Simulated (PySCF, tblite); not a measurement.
# 4-methyl-1-naphthoyl fluoride (2e) (C12H9FO): geometry, infrared bands, NMR shifts, spin-spin couplings and electronic excitations

Aim: predict the infrared bands, NMR shifts, spin-spin couplings and electronic excitations of 4-methyl-1-naphthoyl fluoride (2e) (C12H9FO) (`Cc1ccc(C(=O)F)c2ccccc12`).

Programs: tblite 0.8.0 and PySCF 2.14.0, with density-fitted response routines of our own. Each step states its level of theory. These are calculated values for one molecule in the gas phase, unless marked as measured. Atoms are numbered from 0 throughout.

## 1. Starting geometry

23 atoms, charge 0, multiplicity 1; geometry from: force field or distance geometry start.

Bonds of the start (Å): C0–C1 1.47, C1–C2 1.39, C2–C3 1.37, C3–C4 1.41, C4–C5 1.43, C5–O6 1.24, C5–F7 1.39, C4–C8 1.37, C8–C9 1.37, C9–C10 1.37, C10–C11 1.38, C11–C12 1.37, C12–C13 1.39, C13–C1 1.38, C13–C8 1.39, C0–H14 1.13, C0–H15 1.12, C0–H16 1.11, C2–H17 1.08, C3–H18 1.08, C9–H19 1.08, C10–H20 1.08, C11–H21 1.08, C12–H22 1.09.

## 2. Geometry optimisation with GFN2-xTB

What the job is given:

```
{"job": {"kind": "relax", "xc": "GFN2-xTB", "basis": "xTB"}, "charge": 0, "multiplicity": 1}
C     -1.393300     2.522900     0.019600
C     -0.320700     1.517200     0.047000
C      1.014200     1.872900     0.196000
C      2.026200     0.952200     0.219400
C      1.769700    -0.431900     0.134000
C      2.878200    -1.341500     0.168500
O      2.886800    -2.577300     0.096300
F      4.135500    -0.766100     0.316600
C      0.453000    -0.771300    -0.006800
C      0.081000    -2.087300    -0.110900
C     -1.238100    -2.447500    -0.252600
C     -2.261200    -1.520000    -0.284800
C     -1.909600    -0.196500    -0.169900
C     -0.576400     0.161600    -0.046700
H     -0.932200     3.551000     0.064400
H     -2.087300     2.456400     0.892900
H     -2.040400     2.444900    -0.878200
H      1.209400     2.933400     0.271600
H      3.025200     1.339200     0.343400
H      0.815600    -2.874500    -0.091500
H     -1.535800    -3.482900    -0.332500
H     -3.301000    -1.776200    -0.391000
H     -2.703700     0.548300    -0.194900
```

Command:

```
> OMP_NUM_THREADS=1 python probes_run.py task.json out
```

The driver reads the jobs from task.json and runs them one after another.

**Question.** This job is followed by: GFN2-xTB harmonic vibrations, gas phase; PBE0-D3(BJ)/def2-SVP geometry optimisation, gas phase; GIAO PBE0/pcSseg-1 NMR shielding, non-relativistic, gas phase; B3LYP/pcJ-1 indirect spin-spin coupling, non-relativistic, gas phase; TDDFT PBE0/def2-SVPD, vertical, gas phase, core orbitals frozen in the response; GIAO PBE/pcSseg-1 NMR shielding, non-relativistic, gas phase. What will the session give for the following? strongest single infrared mode (GFN2-xTB); zero-point energy (GFN2-xTB); point group; rotational constants (main isotopes); 13C shifts against TMS (PBE0/pcSseg-1); 1H shifts against TMS (PBE0/pcSseg-1, means over atoms taken as alike); 17O shifts against H2O (PBE0/pcSseg-1); 19F shifts against CFCl3 (PBE0/pcSseg-1); largest coupling of the table (B3LYP/pcJ-1); lowest singlet (PBE0/def2-SVPD); brightest single state of those computed; lowest triplet; range of the shift of F7.

As calculated:

```
                                                              quantity                                                                                  value
                             strongest single infrared mode (GFN2-xTB)                                                                  1810 cm⁻¹, 591 km/mol
                                          zero-point energy (GFN2-xTB)                                                                         107.9 kcal/mol
                                                           point group                                                                                     Cs
                                  rotational constants (main isotopes)                                                                   1.04, 0.62, 0.39 GHz
                                13C shifts against TMS (PBE0/pcSseg-1)  162.6, 150.4, 140.0, 136.9, 135.7, 134.9, 133.2, 132.0, 130.4, 129.5, 121.6, 22.8 ppm
1H shifts against TMS (PBE0/pcSseg-1, means over atoms taken as alike)                                          10.14, 8.59, 8.16, 7.95, 7.81, 7.55, 2.82 ppm
                                17O shifts against H2O (PBE0/pcSseg-1)                                                                              432.5 ppm
                              19F shifts against CFCl3 (PBE0/pcSseg-1)                                                                               22.0 ppm
                              measured, and computed on the same scale                                                                    F7 δ 28.7, 22.0 ppm
                           largest coupling of the table (B3LYP/pcJ-1)                                                               1J(C,F) C5–F7, -402.0 Hz
                                       lowest singlet (PBE0/def2-SVPD)                                                            3.90 eV (318 nm), f = 0.144
                              brightest single state of those computed                                                            state 5, 5.41 eV, f = 0.422
                                                        lowest triplet                                                                                2.69 eV
                                              range of the shift of F7                                                                       12.5 to 22.0 ppm
```

In words: Over 32 steps the energy fell by 0.598 eV; of the close pairs, C4–C8 changed most, 1.367 to 1.431 Å (GFN2-xTB). All 63 modes are real, so the xTB geometry is a minimum. The strongest single mode, at 1810 cm⁻¹, moves mainly C5 and O6. Unscaled tight-binding wavenumbers are off by several per cent, some by more. Its intensities can rank the bands wrongly. The one measured 19F shift is missed by -6.7 ppm (computed less measured, unscaled). Vibration, temperature and solvent are missing from the calculation, and it holds one conformer, so part of the miss against the measured shifts is not the functional's. NICS(1)zz of -25 ppm above the planar ring from C1 marks a diatropic (aromatic) ring current. NICS(1)zz of -29 ppm above the planar ring from C8 marks a diatropic (aromatic) ring current. Of the pairs tabulated at B3LYP/pcJ-1, C5–F7 couples most strongly (-402.0 Hz; Fermi contact -362.6 Hz). Couplings across rotatable bonds belong to this one conformer; where others are populated, the observed values are averages. The first singlet state (HOMO→LUMO 0.95) lies at 3.90 eV and is bright; of the 10 states computed, the strongest absorption comes from state 5 at 5.41 eV. The lowest triplet lies 1.21 eV below the lowest singlet (triplets in Tamm-Dancoff, singlets in full TDDFT). Across the 2 runs the shift of F7 moves most, between 12.5 (PBE/pcSseg-1) and 22.0 ppm (PBE0/pcSseg-1).

**Sources of the measured values.**

From Mengjie Cen, Xi Yang, Shanshan Zhang, Liguang Gan, Long Liu, Tieqiao Chen, Facile synthesis of acyl fluorides through deoxyfluorination of carboxylic acids (Electronic Supplementary Information), for a solution: 19F shift of F7 in CDCl3 against CFCl3 28.7 ppm.

Wall time of the runs with 23 atoms in the input: PBE0/pcSseg-1 NMR shielding in PySCF, 2.1 min; PBE/pcSseg-1 NMR shielding in PySCF, 2.4 min; TDDFT PBE0/def2-SVPD in PySCF, 3.6 min; B3LYP/pcJ-1 indirect spin-spin coupling in PySCF, 6.2 min; PBE0-D3(BJ)/def2-SVP geometry optimisation in PySCF, 11 min. They ran on one thread of Arm Neoverse V1. Each time covers all that its run computed. The hosts were shared with other jobs.
